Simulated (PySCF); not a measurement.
**Ways to converge the SCF of K2⁺**

The same problem is solved with other solver options, one edit a run.

Program: PySCF 2.14.0. Level of theory: each script names its method and basis. These are calculated values, not measurements.

3 further runs of the same task are left out: 3 that didn't finish.

## 1. The system as given

K2⁺: 2 atoms, charge 1, spin multiplicity 2.

Bond lengths: K1–K2 3.591 Å.

## 2. The run that the others are compared with

The input, input.py:

```python
from pyscf import gto, dft

mol = gto.M(
    atom='K 0 0 0; K 0 0 3.591',
    basis='x2c-svpall',
    charge=1,
    spin=1,
    symmetry=True,
    verbose=4,
)
mf = dft.UKS(mol, xc='r2scan')
mf = mf.sfx2c1e()
mf.kernel()
g = mf.nuc_grad_method()
g.grid_response = True
g.kernel()
mf.dip_moment()
print('orbital energies (hartree):', [e[max(0, n-3):n+3].round(4) for e, n in zip(mf.mo_energy, mol.nelec)])
```

Command:

```
$ OMP_NUM_THREADS=1 python input.py
```

Its log is not repeated here.

It gives: E(SCF) = -1204.045577 Eh, 7 cycles, ⟨S²⟩ = 0.750, gradient on the second atom -0.0140 Eh/bohr.

The bond length is a typed value, not an optimised one. The dipole of an ion depends on the origin.

## 3. Smearing width 0.01 hartree

Variant 1 changes smearing width: none → 0.01 hartree; step after the SCF: gradient → none.

input.py, as its differences from that of step 2:

```diff
@@ -1,2 +1,2 @@
-from pyscf import gto, dft
+from pyscf import gto, dft, scf
 
@@ -12,6 +12,4 @@
 mf = mf.sfx2c1e()
+mf = scf.addons.smearing_(mf, sigma=0.01, method='fermi')
 mf.kernel()
-g = mf.nuc_grad_method()
-g.grid_response = True
-g.kernel()
 mf.dip_moment()
```

Command:

```
$ OMP_NUM_THREADS=1 python input.py
```

The log of the run:

```text
PySCF version 2.14.0

[INPUT] verbose = 4
[INPUT] num. atoms = 2
[INPUT] num. electrons = 37
[INPUT] charge = 1
[INPUT] spin (= nelec alpha-beta = 2S) = 1
[INPUT] symmetry True subgroup None
[INPUT] Mole.unit = angstrom
[INPUT] Symbol           X                Y                Z      unit          X                Y                Z       unit  Magmom
[INPUT]  1 K      0.000000000000   0.000000000000   0.000000000000 AA    0.000000000000   0.000000000000   0.000000000000 Bohr   0.0
[INPUT]  2 K      0.000000000000   0.000000000000   3.591000000000 AA    0.000000000000   0.000000000000   6.786006513313 Bohr   0.0

nuclear repulsion = 53.1977090342857
point group symmetry = Dooh
symmetry origin: [0.         0.         3.39300326]
symmetry axis x: [1. 0. 0.]
symmetry axis y: [0. 1. 0.]
symmetry axis z: [0. 0. 1.]
num. orbitals of irrep A1g = 10
num. orbitals of irrep E1gx = 5
num. orbitals of irrep E1gy = 5
num. orbitals of irrep A1u = 10
num. orbitals of irrep E1uy = 5
num. orbitals of irrep E1ux = 5
num. orbitals of irrep E2gx = 2
num. orbitals of irrep E2gy = 2
num. orbitals of irrep E2uy = 2
num. orbitals of irrep E2ux = 2
number of shells = 6
number of NR pGTOs = 102
number of NR cGTOs = 48
basis = x2c-svpall
ecp = {}

******** <class 'pyscf.scf.smearing.SmearingsfX2C1eSymAdaptedUKS'> ********
method = SmearingsfX2C1eSymAdaptedUKS
initial guess = minao
damping factor = 0
level_shift factor = 0
DIIS = <class 'pyscf.scf.diis.CDIIS'>
diis_start_cycle = 1
diis_space = 8
diis_damp = 0
SCF conv_tol = 1e-09
SCF conv_tol_grad = None
SCF max_cycles = 50
direct_scf = True
direct_scf_tol = 1e-13
number electrons alpha = 19  beta = 18
XC library pyscf.dft.libxc version 7.0.0
    S. Lehtola, C. Steigemann, M. J.T. Oliveira, and M. A.L. Marques.,  SoftwareX 7, 1–5 (2018)
XC functionals = r2scan
    J. W. Furness, A. D. Kaplan, J. Ning, J. P. Perdew, and J. Sun.,  J. Phys. Chem. Lett. 11, 8208-8215 (2020)
    J. W. Furness, A. D. Kaplan, J. Ning, J. P. Perdew, and J. Sun.,  J. Phys. Chem. Lett. 11, 9248-9248 (2020)
    J. W. Furness, A. D. Kaplan, J. Ning, J. P. Perdew, and J. Sun.,  J. Phys. Chem. Lett. 11, 8208-8215 (2020)
    J. W. Furness, A. D. Kaplan, J. Ning, J. P. Perdew, and J. Sun.,  J. Phys. Chem. Lett. 11, 9248-9248 (2020)
radial grids:
    Treutler-Ahlrichs [JCP 102, 346 (1995); DOI:10.1063/1.469408] (M4) radial grids

becke partition: Becke, JCP 88, 2547 (1988); DOI:10.1063/1.454033
pruning grids: <function nwchem_prune>
grids dens level: 3
symmetrized grids: True
atomic radii adjust function: <function treutler_atomic_radii_adjust>
small_rho_cutoff = 0

******** <class 'pyscf.x2c.sfx2c1e.SpinFreeX2CHelper'> ********
approx = 1e
xuncontract = 1
Freeze 0 electrons in irreps []
    37 free electrons in irreps A1g E1gx E1gy A1u E1uy E1ux E2gx E2gy E2uy E2ux
Set gradient conv threshold to 3.16228e-05
tot grids = 40080
init E= -1204.19471431653
    sigma = 0.01  Optimized mu = -0.112158068347  entropy = 1.51734523845
    Total E(T) = -1204.02609943969  Free energy = -1204.04127289208  E0 = -1204.03368616589
cycle= 1 E= -1204.02609943969  delta_E= 0.169  |g|= 0.119  |ddm|= 0.736
    sigma = 0.01  Optimized mu = -0.243393600602  entropy = 1.41581092331
    Total E(T) = -1204.03183169163  Free energy = -1204.04598980086  E0 = -1204.03891074625
cycle= 2 E= -1204.03183169163  delta_E= -0.00573  |g|= 0.0259  |ddm|= 0.232
    sigma = 0.01  Optimized mu = -0.235752290317  entropy = 1.41263030649
    Total E(T) = -1204.0320506133  Free energy = -1204.04617691637  E0 = -1204.03911376484
cycle= 3 E= -1204.0320506133  delta_E= -0.000219  |g|= 0.00795  |ddm|= 0.0308
    sigma = 0.01  Optimized mu = -0.234112728611  entropy = 1.40986380381
    Total E(T) = -1204.03209992102  Free energy = -1204.04619855906  E0 = -1204.03914924004
cycle= 4 E= -1204.03209992102  delta_E= -4.93e-05  |g|= 0.00244  |ddm|= 0.0168
    sigma = 0.01  Optimized mu = -0.233421190069  entropy = 1.40923730944
    Total E(T) = -1204.03210820443  Free energy = -1204.04620057752  E0 = -1204.03915439097
cycle= 5 E= -1204.03210820443  delta_E= -8.28e-06  |g|= 0.000372  |ddm|= 0.00559
    sigma = 0.01  Optimized mu = -0.233444705577  entropy = 1.4092019783
    Total E(T) = -1204.03210857312  Free energy = -1204.0462005929  E0 = -1204.03915458301
cycle= 6 E= -1204.03210857312  delta_E= -3.69e-07  |g|= 3.81e-05  |ddm|= 0.000599
    sigma = 0.01  Optimized mu = -0.233443200774  entropy = 1.40919606434
    Total E(T) = -1204.03210863277  Free energy = -1204.04620059341  E0 = -1204.03915461309
cycle= 7 E= -1204.03210863277  delta_E= -5.96e-08  |g|= 1.17e-05  |ddm|= 0.000187
    sigma = 0.01  Optimized mu = -0.233443289324  entropy = 1.40919718413
    Total E(T) = -1204.03210862157  Free energy = -1204.04620059341  E0 = -1204.03915460749
cycle= 8 E= -1204.03210862157  delta_E= 1.12e-08  |g|= 1.64e-06  |ddm|= 6.29e-06
    sigma = 0.01  Optimized mu = -0.233443289888  entropy = 1.40919715694
    Total E(T) = -1204.03210862184  Free energy = -1204.04620059341  E0 = -1204.03915460763
cycle= 9 E= -1204.03210862184  delta_E= -2.72e-10  |g|= 1.57e-06  |ddm|= 3.66e-07
    sigma = 0.01  Optimized mu = -0.233443292777  entropy = 1.4091971558
    Total E(T) = -1204.03210862186  Free energy = -1204.04620059341  E0 = -1204.03915460763
Extra cycle  E= -1204.03210862186  delta_E= -1.18e-11  |g|= 1.57e-06  |ddm|= 5.46e-08
converged SCF energy = -1204.03210862186  <S^2> = 3.5527137e-14  2S+1 = 1
Dipole moment(X, Y, Z, Debye):  0.00000, -0.00000,  8.62415
orbital energies (hartree): [array([-0.8838, -0.8819, -0.2334, -0.1561, -0.1561, -0.156 ]), array([-0.8838, -0.8838, -0.8819, -0.2334, -0.1561, -0.1561])]
```

Run time: 4.6 s. Hardware: 1 thread of Intel Xeon 6975P-C, shared host.

Result: E(SCF) = -1204.032109 Eh, 9 cycles, ⟨S²⟩ = 0.000.

Smearing with one chemical potential does not keep the typed spin. The energy is that at the smeared occupations, without the entropy term. Smearing with one chemical potential need not keep the typed spin, and ⟨S²⟩ has no meaning at fractional occupations. Both spins end with the same levels: the smearing has lost the typed open shell.

## 4. Level shift 0.1 hartree

Variant 2 changes level shift: none → 0.1 hartree.

input.py, as its differences from that of step 2:

```diff
@@ -12,2 +12,3 @@
 mf = mf.sfx2c1e()
+mf.level_shift = 0.1
 mf.kernel()
```

Command:

```
$ OMP_NUM_THREADS=1 python input.py
```

The log of the run, cut to the lines that bear on the results:

```text
[lines on the frontier levels of each cycle are left out]
[... 35 set-up lines left out, the same as in an earlier log ...]
******** <class 'pyscf.x2c.sfx2c1e.sfX2C1eSymAdaptedUKS'> ********
method = sfX2C1eSymAdaptedUKS
[... 2 set-up lines left out, the same as in an earlier log ...]
level_shift factor = 0.1
[... 34 set-up lines left out, the same as in an earlier log ...]
init E= -1204.19471431653

cycle= 1 E= -1204.03364508648  delta_E= 0.161  |g|= 0.0401  |ddm|= 0.934
cycle= 2 E= -1204.04228942269  delta_E= -0.00864  |g|= 0.0232  |ddm|= 0.314
cycle= 3 E= -1204.04460872915  delta_E= -0.00232  |g|= 0.0104  |ddm|= 0.131
cycle= 4 E= -1204.04535355077  delta_E= -0.000745  |g|= 0.00495  |ddm|= 0.076
cycle= 5 E= -1204.04552934111  delta_E= -0.000176  |g|= 0.0027  |ddm|= 0.0371
cycle= 6 E= -1204.04556714179  delta_E= -3.78e-05  |g|= 0.00119  |ddm|= 0.017
cycle= 7 E= -1204.04557480889  delta_E= -7.67e-06  |g|= 0.000565  |ddm|= 0.00782
cycle= 8 E= -1204.04557631034  delta_E= -1.5e-06  |g|= 0.000236  |ddm|= 0.00348
cycle= 9 E= -1204.04557658454  delta_E= -2.74e-07  |g|= 9.85e-05  |ddm|= 0.00155
cycle= 10 E= -1204.04557663325  delta_E= -4.87e-08  |g|= 4.24e-05  |ddm|= 0.00068
cycle= 11 E= -1204.04557664196  delta_E= -8.71e-09  |g|= 1.8e-05  |ddm|= 0.000291
cycle= 12 E= -1204.04557664351  delta_E= -1.54e-09  |g|= 7.58e-06  |ddm|= 0.000125
cycle= 13 E= -1204.04557664378  delta_E= -2.75e-10  |g|= 3.21e-06  |ddm|= 5.24e-05
Extra cycle  E= -1204.04557664383  delta_E= -5.28e-11  |g|= 2.45e-06  |ddm|= 3.07e-05
converged SCF energy = -1204.04557664383  <S^2> = 0.75016308  2S+1 = 2.0001631

******** <class 'pyscf.grad.uks.Gradients'> for <class 'pyscf.x2c.sfx2c1e.sfX2C1eSymAdaptedUKS'> ********
unit = Eh/Bohr
grid_response = True

WARN: Unable to to identify input symmetry using original axes.
Different symmetry axes will be used.

--------------- sfX2C1eSymAdaptedUKS gradients ---------------
         x                y                z
0 K     0.0000000000     0.0000000000     0.0139892559
1 K     0.0000000000     0.0000000000    -0.0139892559
----------------------------------------------
Dipole moment(X, Y, Z, Debye):  0.00000, -0.00000,  8.62415
orbital energies (hartree): [array([-0.8801, -0.8773, -0.2492, -0.1654, -0.1654, -0.1604]), array([-0.8789, -0.8789, -0.8761, -0.1959, -0.1481, -0.1318])]
```

Wall time 6.7 s (1 thread of Intel Xeon 6975P-C, shared host).

Outcome: E(SCF) = -1204.045577 Eh (no change), 13 cycles, ⟨S²⟩ = 0.750, gradient on the second atom -0.0140 Eh/bohr.

## 5. Initial guess sap

Variant 3 changes initial guess: minao → sap.

input.py, as its differences from that of step 2:

```diff
@@ -12,2 +12,3 @@
 mf = mf.sfx2c1e()
+mf.init_guess = 'sap'
 mf.kernel()
```

Command:

```
$ OMP_NUM_THREADS=1 python input.py
```

The log of the run, cut to the lines that bear on the results:

```text
[lines on the frontier levels of each cycle are left out]
[... 37 set-up lines left out, the same as in an earlier log ...]
initial guess = sap
[... 35 set-up lines left out, the same as in an earlier log ...]
Initial guess from superposition of atomic potentials (doi:10.1021/acs.jctc.8b01089)
This is the Gaussian fit version as described in doi:10.1063/5.0004046.
Found SAP basis sapgrasplarge
[... 1 set-up line left out, the same as in an earlier log ...]
WARN: SAP basis coefficients must be equal or closeto total electronic charge: -38.0 !≃ 37
Check fails with value 1.0
[... 1 set-up line left out, the same as in an earlier log ...]
[... 1 set-up line left out, the same as in an earlier log ...]
init E= -1203.71519622959

cycle= 1 E= -1204.04120551573  delta_E= -0.326  |g|= 0.0701  |ddm|= 1.36
cycle= 2 E= -1204.04485322891  delta_E= -0.00365  |g|= 0.0341  |ddm|= 0.229
cycle= 3 E= -1204.04557125318  delta_E= -0.000718  |g|= 0.00176  |ddm|= 0.0572
cycle= 4 E= -1204.04557635306  delta_E= -5.1e-06  |g|= 0.000265  |ddm|= 0.0128
cycle= 5 E= -1204.04557664205  delta_E= -2.89e-07  |g|= 2.09e-05  |ddm|= 0.00474
cycle= 6 E= -1204.04557664384  delta_E= -1.79e-09  |g|= 9.01e-07  |ddm|= 0.000358
cycle= 7 E= -1204.04557664384  delta_E= -3.18e-12  |g|= 1.58e-07  |ddm|= 5.39e-06
Extra cycle  E= -1204.04557664384  delta_E=    0  |g|= 3.89e-08  |ddm|= 1.52e-06
converged SCF energy = -1204.04557664384  <S^2> = 0.75016308  2S+1 = 2.0001631

******** <class 'pyscf.grad.uks.Gradients'> for <class 'pyscf.x2c.sfx2c1e.sfX2C1eSymAdaptedUKS'> ********
unit = Eh/Bohr
grid_response = True

WARN: Unable to to identify input symmetry using original axes.
Different symmetry axes will be used.

--------------- sfX2C1eSymAdaptedUKS gradients ---------------
         x                y                z
0 K     0.0000000000     0.0000000000     0.0139892987
1 K     0.0000000000     0.0000000000    -0.0139892987
----------------------------------------------
Dipole moment(X, Y, Z, Debye):  0.00000, -0.00000,  8.62415
orbital energies (hartree): [array([-0.8801, -0.8773, -0.2492, -0.1654, -0.1654, -0.1604]), array([-0.8789, -0.8789, -0.8761, -0.1959, -0.1481, -0.1318])]
```

Wall time 4.9 s (1 thread of Intel Xeon 6975P-C, shared host).

Result: E(SCF) = -1204.045577 Eh (no change), 7 cycles, ⟨S²⟩ = 0.750, gradient on the second atom -0.0140 Eh/bohr.

## 6. Convergence threshold 1e-16 hartree

Variant 4 changes convergence threshold: default → 1e-16 hartree.

input.py, as its differences from that of step 2:

```diff
@@ -12,2 +12,3 @@
 mf = mf.sfx2c1e()
+mf.conv_tol = 1e-16
 mf.kernel()
```

Command:

```
$ OMP_NUM_THREADS=1 python input.py
```

The log of the run, cut to the lines that bear on the results:

```text
[lines on the frontier levels of each cycle are left out]
[... 44 set-up lines left out, the same as in an earlier log ...]
SCF conv_tol = 1e-16
[... 27 set-up lines left out, the same as in an earlier log ...]
Set gradient conv threshold to 1e-08
[... 1 set-up line left out, the same as in an earlier log ...]
init E= -1204.19471431653

cycle= 1 E= -1204.03764672573  delta_E= 0.157  |g|= 0.0349  |ddm|= 0.963
cycle= 2 E= -1204.04516059292  delta_E= -0.00751  |g|= 0.018  |ddm|= 0.418
cycle= 3 E= -1204.04552995836  delta_E= -0.000369  |g|= 0.00358  |ddm|= 0.048
cycle= 4 E= -1204.04557445271  delta_E= -4.45e-05  |g|= 0.00132  |ddm|= 0.0265
cycle= 5 E= -1204.04557663866  delta_E= -2.19e-06  |g|= 6.35e-05  |ddm|= 0.00502
cycle= 6 E= -1204.04557664373  delta_E= -5.07e-09  |g|= 7.62e-06  |ddm|= 0.000362
cycle= 7 E= -1204.04557664384  delta_E= -1.05e-10  |g|= 6.95e-07  |ddm|= 6.16e-05
cycle= 8 E= -1204.04557664384  delta_E= -3.18e-12  |g|= 2.66e-08  |ddm|= 1.15e-05
cycle= 9 E= -1204.04557664384  delta_E= 1.36e-12  |g|= 2.96e-09  |ddm|= 2.22e-07
cycle= 10 E= -1204.04557664384  delta_E= -6.82e-13  |g|= 1.39e-09  |ddm|= 1.93e-08
cycle= 11 E= -1204.04557664384  delta_E= -6.82e-13  |g|= 1.02e-09  |ddm|= 7.84e-09
cycle= 12 E= -1204.04557664384  delta_E= 6.82e-13  |g|= 9.9e-10  |ddm|= 3.82e-09
cycle= 13 E= -1204.04557664384  delta_E=    0  |g|= 9.49e-10  |ddm|= 1.53e-09
Extra cycle  E= -1204.04557664384  delta_E= -2.27e-13  |g|= 2.45e-10  |ddm|= 1.03e-08
converged SCF energy = -1204.04557664384  <S^2> = 0.75016308  2S+1 = 2.0001631

******** <class 'pyscf.grad.uks.Gradients'> for <class 'pyscf.x2c.sfx2c1e.sfX2C1eSymAdaptedUKS'> ********
unit = Eh/Bohr
grid_response = True

WARN: Unable to to identify input symmetry using original axes.
Different symmetry axes will be used.

--------------- sfX2C1eSymAdaptedUKS gradients ---------------
         x                y                z
0 K     0.0000000000     0.0000000000     0.0139892984
1 K     0.0000000000     0.0000000000    -0.0139892984
----------------------------------------------
Dipole moment(X, Y, Z, Debye):  0.00000, -0.00000,  8.62415
orbital energies (hartree): [array([-0.8801, -0.8773, -0.2492, -0.1654, -0.1654, -0.1604]), array([-0.8789, -0.8789, -0.8761, -0.1959, -0.1481, -0.1318])]
```

Wall time 7.3 s (1 thread of Intel Xeon 6975P-C, shared host).

This run: E(SCF) = -1204.045577 Eh (no change), 13 cycles, ⟨S²⟩ = 0.750, gradient on the second atom -0.0140 Eh/bohr.

## 7. Level shift 0.5 hartree

Variant 5 changes level shift: none → 0.5 hartree.

input.py, as its differences from that of step 2:

```diff
@@ -12,2 +12,3 @@
 mf = mf.sfx2c1e()
+mf.level_shift = 0.5
 mf.kernel()
```

Command:

```
$ OMP_NUM_THREADS=1 python input.py
```

The log of the run, cut to the lines that bear on the results:

```text
[lines on the frontier levels of each cycle are left out]
[... 39 set-up lines left out, the same as in an earlier log ...]
level_shift factor = 0.5
[... 34 set-up lines left out, the same as in an earlier log ...]
init E= -1204.19471431653

cycle= 1 E= -1204.02835826718  delta_E= 0.166  |g|= 0.0609  |ddm|= 0.914
cycle= 2 E= -1204.03471647312  delta_E= -0.00636  |g|= 0.036  |ddm|= 0.14
cycle= 3 E= -1204.03810466671  delta_E= -0.00339  |g|= 0.028  |ddm|= 0.106
cycle= 4 E= -1204.04050110473  delta_E= -0.0024  |g|= 0.023  |ddm|= 0.0858
cycle= 5 E= -1204.04226111218  delta_E= -0.00176  |g|= 0.0208  |ddm|= 0.0765
cycle= 6 E= -1204.0434098162  delta_E= -0.00115  |g|= 0.0182  |ddm|= 0.0576
cycle= 7 E= -1204.04417436337  delta_E= -0.000765  |g|= 0.0156  |ddm|= 0.046
cycle= 8 E= -1204.04467682454  delta_E= -0.000502  |g|= 0.0128  |ddm|= 0.0361
cycle= 9 E= -1204.04501183744  delta_E= -0.000335  |g|= 0.0102  |ddm|= 0.0295
cycle= 10 E= -1204.04521947098  delta_E= -0.000208  |g|= 0.00809  |ddm|= 0.0224
[... 16 lines of further cycles left out ...]
cycle= 27 E= -1204.04557654572  delta_E= -6.15e-08  |g|= 0.000131  |ddm|= 0.000413
cycle= 28 E= -1204.04557658354  delta_E= -3.78e-08  |g|= 0.000103  |ddm|= 0.000325
cycle= 29 E= -1204.04557660679  delta_E= -2.33e-08  |g|= 8.05e-05  |ddm|= 0.000255
cycle= 30 E= -1204.04557662108  delta_E= -1.43e-08  |g|= 6.31e-05  |ddm|= 0.0002
cycle= 31 E= -1204.04557662986  delta_E= -8.78e-09  |g|= 4.95e-05  |ddm|= 0.000158
cycle= 32 E= -1204.04557663525  delta_E= -5.39e-09  |g|= 3.88e-05  |ddm|= 0.000124
cycle= 33 E= -1204.04557663857  delta_E= -3.31e-09  |g|= 3.04e-05  |ddm|= 9.7e-05
cycle= 34 E= -1204.04557664061  delta_E= -2.04e-09  |g|= 2.38e-05  |ddm|= 7.62e-05
cycle= 35 E= -1204.04557664185  delta_E= -1.25e-09  |g|= 1.87e-05  |ddm|= 5.99e-05
cycle= 36 E= -1204.04557664262  delta_E= -7.67e-10  |g|= 1.46e-05  |ddm|= 4.72e-05
Extra cycle  E= -1204.04557664372  delta_E= -1.1e-09  |g|= 1.12e-05  |ddm|= 0.000139
converged SCF energy = -1204.04557664372  <S^2> = 0.75016308  2S+1 = 2.0001631

******** <class 'pyscf.grad.uks.Gradients'> for <class 'pyscf.x2c.sfx2c1e.sfX2C1eSymAdaptedUKS'> ********
unit = Eh/Bohr
grid_response = True

WARN: Unable to to identify input symmetry using original axes.
Different symmetry axes will be used.

--------------- sfX2C1eSymAdaptedUKS gradients ---------------
         x                y                z
0 K     0.0000000000     0.0000000000     0.0139891036
1 K     0.0000000000     0.0000000000    -0.0139891036
----------------------------------------------
Dipole moment(X, Y, Z, Debye):  0.00000, -0.00000,  8.62415
orbital energies (hartree): [array([-0.8801, -0.8773, -0.2492, -0.1654, -0.1654, -0.1604]), array([-0.8789, -0.8789, -0.8761, -0.1959, -0.1481, -0.1318])]
```

Run time: 14 s. Hardware: 1 thread of Intel Xeon 6975P-C, shared host.

This run: E(SCF) = -1204.045577 Eh (no change), 36 cycles, ⟨S²⟩ = 0.750, gradient on the second atom -0.0140 Eh/bohr.

## 8. Side by side

| run | E(SCF) (hartree) | from base (eV) | cycles | gap, α spin (eV) |
| --- | --- | --- | --- | --- |
| base | -1204.045577 | 0 | 7 | 2.28 |
| smearing width 0.01 hartree | -1204.032109 | not comparable | 9 | n/a |
| level shift 0.1 hartree | -1204.045577 | 0.0000 | 13 | 2.28 |
| initial guess sap | -1204.045577 | 0.0000 | 7 | 2.28 |
| convergence threshold 1e-16 hartree | -1204.045577 | 0.0000 | 13 | 2.28 |
| level shift 0.5 hartree | -1204.045577 | 0.0000 | 36 | 2.28 |

Wall time on 1 thread of Intel Xeon 6975P-C, shared host, start-up included: base 5.5 s; smearing width 0.01 hartree 4.6 s; level shift 0.1 hartree 6.7 s; initial guess sap 4.9 s; convergence threshold 1e-16 hartree 7.3 s; level shift 0.5 hartree 14 s.

Distance from each run's final energy (log10 hartree) by cycle:

| run | cycle 1 | cycle 2 | cycle 3 | cycle 5 | cycle 8 | cycle 12 |
| --- | --- | --- | --- | --- | --- | --- |
| base | -2.1 | -3.4 | -4.3 | -8.3 | done | done |
| smearing width 0.01 hartree | -2.2 | -3.6 | -4.2 | -6.4 | -9.5 | done |
| level shift 0.1 hartree | -1.9 | -2.5 | -3.0 | -4.3 | -6.5 | -9.5 |
| initial guess sap | -2.4 | -3.1 | -5.3 | -8.7 | done | done |
| convergence threshold 1e-16 hartree | -2.1 | -3.4 | -4.3 | -8.3 | < -11 | < -11 |
| level shift 0.5 hartree | -1.8 | -2.0 | -2.1 | -2.5 | -3.0 | -3.8 |

No change of the SCF energy comes from level shift 0.1 hartree or initial guess sap or convergence threshold 1e-16 hartree or level shift 0.5 hartree. The base needs 7 cycles and the run with level shift 0.5 hartree needs 36.
